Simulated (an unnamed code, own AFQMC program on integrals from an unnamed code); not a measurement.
# AlGeN (triplet): AFQMC on the coupled-cluster ladder at distance Al1–Ge2 = 3.590 Å, cc-pVDZ, part 2 of 2

unnamed code, Gaussian basis, and an in-house AFQMC program on its integrals; all values are calculated; cc-pVDZ, frozen cores.

## 12. CCSD(T) on ROHF

File in.yaml:

```yaml
crystal:
  periodic: [false, false, false]
  atoms:
    - {symbol: Al, position_ang: [0.000000, -0.418937, 2.842376]}
    - {symbol: Ge, position_ang: [0.000000, 0.322961, -0.670129]}
    - {symbol: N, position_ang: [0.000000, -0.867892, -2.000008]}
basis:
  gaussian: {orbitals: cc-pVDZ}
magnetization: {spin_polarized: false, initial_magnetization: 2}
correlation: {method: ccsd_t, electrons: outside_noble_gas, hamiltonian_folder: ham}
```

Launch:

```bash
> dft run in.yaml --threads 1 --pin off --events-out ev --progress --plain --max-ram 1382MiB
```

The log of the run (excerpt; [...] marks lines left out):

```text
Functional definition: HF
  name "HF"
  cite "Fock, Z. Phys. 61, 126 (1930) doi:10.1007/BF01340294"
  parent pbe
[...]
647 factors; integrals over basis functions are off by at most 5.1e-4 eV
[...]
mean field -64533.12412766 eV, -2371.5485695690 hartree, gradient 1.9e-6 eV, S^2 2.000000; 28 other end points of the search recorded, 0 dependent functions left out
[...]
determinant -64533.12412766 eV, -2371.5485695690 hartree, with singles and doubles -64541.01410119 eV, -2371.8385207480 hartree
determinant -64533.02650012 eV, -2371.5449818230 hartree, with singles and doubles -64540.92984972 eV, -2371.8354245638 hartree
determinant -64532.96881664 eV, -2371.5428619944 hartree, with singles and doubles -64540.87924811 eV, -2371.8335649887 hartree
determinant -64532.96587199 eV, -2371.5427537802 hartree, with singles and doubles -64540.87548477 eV, -2371.8334266887 hartree
[...]
determinant -64532.08933269 eV, -2371.5105415552 hartree, with singles and doubles -64540.73715814 eV, -2371.8283432789 hartree
determinant -64532.88880540 eV, -2371.5399216355 hartree, with singles and doubles -64541.01072055 eV, -2371.8383965119 hartree
determinant -64532.88880540 eV, -2371.5399216355 hartree, with singles and doubles -64541.01648669 eV, -2371.8386084135 hartree
unrestricted determinant -64533.98832679 eV, -2371.5803283013 hartree, S^2 2.7352
20 core orbitals not correlated: weight in the atoms' cores, before any rotation towards them, 0.998 or more for the frozen orbitals, at most 0.002 for the correlated occupied ones
reference -64533.12412766 eV, -2371.5485695690 hartree; 7, 5 occupied and 32, 34 virtual orbitals, 647 factors
second order -6.82351731 eV of doubles, -0.11134209 eV of singles
cycle   1  -7.89819410 eV  change    5.2e-7 eV  update   6.2e-6
perturbative correction -0.36924297 eV, -0.0135694288 hartree
Total energy: -64541.39156473 eV, -2371.8523922774 hartree
```

It took 51 s on 1 thread of Intel Xeon 6975P-C (Granite Rapids), shared host.

From the report: correlation -8.2674 eV; T1 0.041; largest double amplitude 0.14.

This run also writes the integrals to the folder ham.

## 13. Phaseless AFQMC, CISD trial on ROHF

It reads the integrals that the CCSD(T) run on this determinant wrote.

Launch:

```bash
> afqmc ham --method phaseless --trial cisd --walkers 60 --populations 1 --least-time 40 --time-step 0.005 --steps-per-block 50 --equilibration-blocks 40 --max-blocks 300 --target-error 0.00084 --factor-cut 1e-05 --start spin_pure --seed 9219 --release-times 0.24,0.51,0.99,1.62,2.4 --release-step 0.03 --release-every 4 --taylor-order 6
```

The log of the run:

```text
orbitals 39  electrons 7 5  factors 281 of 647
reference energy -2371.54856957 Eh
CCSD correlation -0.29025341 Eh in 38 cycles, weight of the determinant in the CISD state 0.7877
energy of the start -2371.838822 Eh
 block  time / (1/Eh)  mean weight  energy / Eh
     1     0.250  0.9964  -2371.832681
     2     0.500  1.0000  -2371.835938
     3     0.750  0.9996  -2371.837851
     4     1.000  0.9998  -2371.846678
     5     1.250  1.0009  -2371.846969
     6     1.500  1.0015  -2371.851058
     7     1.750  0.9983  -2371.843721
     8     2.000  0.9992  -2371.845764
     9     2.250  0.9980  -2371.844196
    10     2.500  0.9986  -2371.849078
    15     3.750  1.0028  -2371.841681
    22     5.500  0.9997  -2371.863206
    29     7.250  0.9998  -2371.851731
    36     9.000  1.0012  -2371.846775
    43    10.750  0.9994  -2371.861867
    50    12.500  0.9984  -2371.852801
    57    14.250  1.0019  -2371.861693
    64    16.000  1.0014  -2371.857081
    71    17.750  1.0041  -2371.849120
    78    19.500  0.9967  -2371.850960
    85    21.250  0.9990  -2371.846248
    92    23.000  0.9990  -2371.875806
    99    24.750  0.9995  -2371.849443
   106    26.500  1.0015  -2371.868793
   113    28.250  0.9998  -2371.859044
   120    30.000  0.9992  -2371.859733
   127    31.750  0.9988  -2371.842307
   134    33.500  0.9979  -2371.852399
   141    35.250  0.9999  -2371.858014
   148    37.000  1.0025  -2371.848296
   155    38.750  0.9998  -2371.841642
   162    40.500  1.0016  -2371.854530
   169    42.250  0.9996  -2371.839875
   176    44.000  1.0005  -2371.835312
   183    45.750  0.9989  -2371.883747
   190    47.500  1.0012  -2371.848620
   197    49.250  0.9964  -2371.845299
   204    51.000  1.0004  -2371.880281
   211    52.750  1.0008  -2371.858193
   218    54.500  0.9986  -2371.842579
   225    56.250  0.9987  -2371.854127
   232    58.000  1.0038  -2371.839580
   239    59.750  0.9997  -2371.855410
   246    61.500  1.0005  -2371.850913
   253    63.250  0.9834  -2371.847642
   260    65.000  1.0016  -2371.838975
   267    66.750  0.9961  -2371.849097
   274    68.500  1.0025  -2371.859254
   281    70.250  1.0008  -2371.848673
   288    72.000  0.9979  -2371.858879
blocks merged  error / Eh  count
     1  0.000611  250
     2  0.000737  125
     4  0.000817  62
     8  0.000818  31
    16  0.000816  15
released: time / (1/Eh)  energy / Eh  error  mean overlap
  0.24  -2371.853695  0.001114  1.0044
  0.51  -2371.853553  0.001172  0.9981
  0.99  -2371.854290  0.001150  0.9915
  1.62  -2371.853901  0.001538  0.9791
  2.40  -2371.853701  0.001885  1.0085
energy -2371.853196 +/- 0.000818 Eh
```

Energy -64541.4134 ± 0.0223 eV. Caveats: constraint bias not in the error.

## 14. Phaseless AFQMC, single-determinant trial on ROHF

It reads the integrals that the CCSD(T) run on this determinant wrote.

Launch:

```bash
> afqmc ham --method phaseless --trial hf --walkers 120 --populations 1 --least-time 40 --time-step 0.005 --steps-per-block 20 --equilibration-blocks 160 --max-blocks 600 --target-error 0.00252 --factor-cut 1e-05 --start spin_pure --seed 3377 --taylor-order 6
```

The log of the run:

```text
orbitals 39  electrons 7 5  factors 281 of 647
reference energy -2371.54856957 Eh
CCSD correlation -0.29025341 Eh in 38 cycles, weight of the determinant in the CISD state 0.7877
energy of the start -2371.548573 Eh
 block  time / (1/Eh)  mean weight  energy / Eh
     1     0.100  0.9999  -2371.602499
     2     0.200  1.0014  -2371.642372
     3     0.300  1.0018  -2371.671045
     4     0.400  1.0000  -2371.694305
     5     0.500  1.0026  -2371.714063
     6     0.600  1.0012  -2371.715038
     7     0.700  1.0000  -2371.738277
     8     0.800  1.0011  -2371.751546
     9     0.900  1.0006  -2371.772839
    10     1.000  1.0008  -2371.787331
    20     2.000  1.0011  -2371.825241
    39     3.900  0.9993  -2371.854973
    58     5.800  1.0010  -2371.807874
    77     7.700  1.0006  -2371.831398
    96     9.600  1.0011  -2371.859033
   115    11.500  0.9991  -2371.833430
   134    13.400  0.9992  -2371.859735
   153    15.300  1.0003  -2371.884210
   172    17.200  0.9998  -2371.888253
   191    19.100  0.9994  -2371.871949
   210    21.000  1.0007  -2371.818517
   229    22.900  1.0007  -2371.839217
   248    24.800  0.9998  -2371.875070
   267    26.700  1.0024  -2371.830833
   286    28.600  1.0027  -2371.824265
   305    30.500  1.0002  -2371.837724
   324    32.400  0.9997  -2371.861138
   343    34.300  0.9998  -2371.824072
   362    36.200  0.9981  -2371.831566
   381    38.100  1.0021  -2371.833769
   400    40.000  1.0009  -2371.818053
   419    41.900  1.0019  -2371.844100
   438    43.800  1.0029  -2371.838817
   457    45.700  0.9988  -2371.822790
   476    47.600  0.9994  -2371.839615
   495    49.500  0.9979  -2371.891693
   514    51.400  0.9980  -2371.844661
   533    53.300  0.9993  -2371.809911
   552    55.200  1.0014  -2371.817401
   571    57.100  1.0001  -2371.828199
   590    59.000  1.0032  -2371.872157
   609    60.900  1.0003  -2371.906243
   628    62.800  1.0007  -2371.808844
   647    64.700  1.0011  -2371.864110
   666    66.600  1.0013  -2371.870339
   685    68.500  0.9988  -2371.809011
   704    70.400  0.9995  -2371.828983
   723    72.300  1.0018  -2371.817408
   742    74.200  0.9992  -2371.817530
blocks merged  error / Eh  count
     1  0.001154  600
     2  0.001545  300
     4  0.002015  150
     8  0.002619  75
    16  0.003107  37
    32  0.002950  18
    64  0.002819  9
energy -2371.843220 +/- 0.003107 Eh
```

Energy -64541.1420 ± 0.0846 eV. Caveats: constraint bias not in the error.

## 15. AFQMC on the ladder

On the UHF determinant, counted from CCSDT(Q) (a yardstick, not exact):

```
                                                             level  energy (eV)  from CCSDT(Q) (kJ/mol)  statistical error (kJ/mol)
                                                                HF  -64533.9883                  +727.3                                     
                                                               MP2  -64539.3077                  +214.0                                     
                                                              CCSD  -64541.0349                   +47.4                                     
                                                           CCSD(T)  -64541.3414                   +17.8                                     
                                                          CCSDT(Q)  -64541.5260                     0.0                                     
               Phaseless AFQMC, CISD trial, step 0.005, 60 walkers  -64541.3629                   +15.7                         2.7
Phaseless AFQMC, single-determinant trial, step 0.005, 120 walkers  -64541.3275                   +19.2                         6.0
```

On the ROHF determinant, counted from CCSD(T) (a yardstick, not exact):

| level | energy (eV) | from CCSD(T) (kJ/mol) | statistical error (kJ/mol) |
| --- | --- | --- | --- |
| HF | -64533.1241 | +797.7 |  |
| MP2 | -64540.0590 | +128.6 |  |
| CCSD | -64541.0223 | +35.6 |  |
| CCSD(T) | -64541.3916 | 0.0 |  |
| Phaseless AFQMC, CISD trial, step 0.005, 60 walkers | -64541.4134 | -2.1 | 2.1 |
| Phaseless AFQMC, single-determinant trial, step 0.005, 120 walkers | -64541.1420 | +24.1 | 8.2 |

The functionals' totals stand on their own zeros and serve differences with other points: PBE -64585.569 eV; r2SCAN -64597.358 eV; PBE0 -64587.286 eV; B3LYP -64601.193 eV; wB97M-V -64595.360 eV; B2PLYP -64583.327 eV.

## 16. Outcome

This closing draws on all 2 parts.

| quantity | value |
| --- | --- |
| CCSD(T) on UHF from CCSDT(Q) | +17.8 kJ/mol |
| Phaseless AFQMC, CISD trial on UHF from CCSDT(Q) | +15.7 ± 2.7 kJ/mol |
| Phaseless AFQMC, single-determinant trial on UHF from CCSDT(Q) | +19.2 ± 6.0 kJ/mol |
| Phaseless AFQMC, CISD trial on ROHF from CCSD(T) | -2.1 ± 2.1 kJ/mol |
| Phaseless AFQMC, single-determinant trial on ROHF from CCSD(T) | +24.1 ± 8.2 kJ/mol |

On UHF the phaseless walk with the CISD trial lies +15.7 kJ/mol from CCSDT(Q), 6 times its error bar. On ROHF the phaseless walk with the CISD trial lies -2.1 kJ/mol from CCSD(T), within three error bars. Error bars are statistical and leave out the constraint, the time step and what remains of the start.
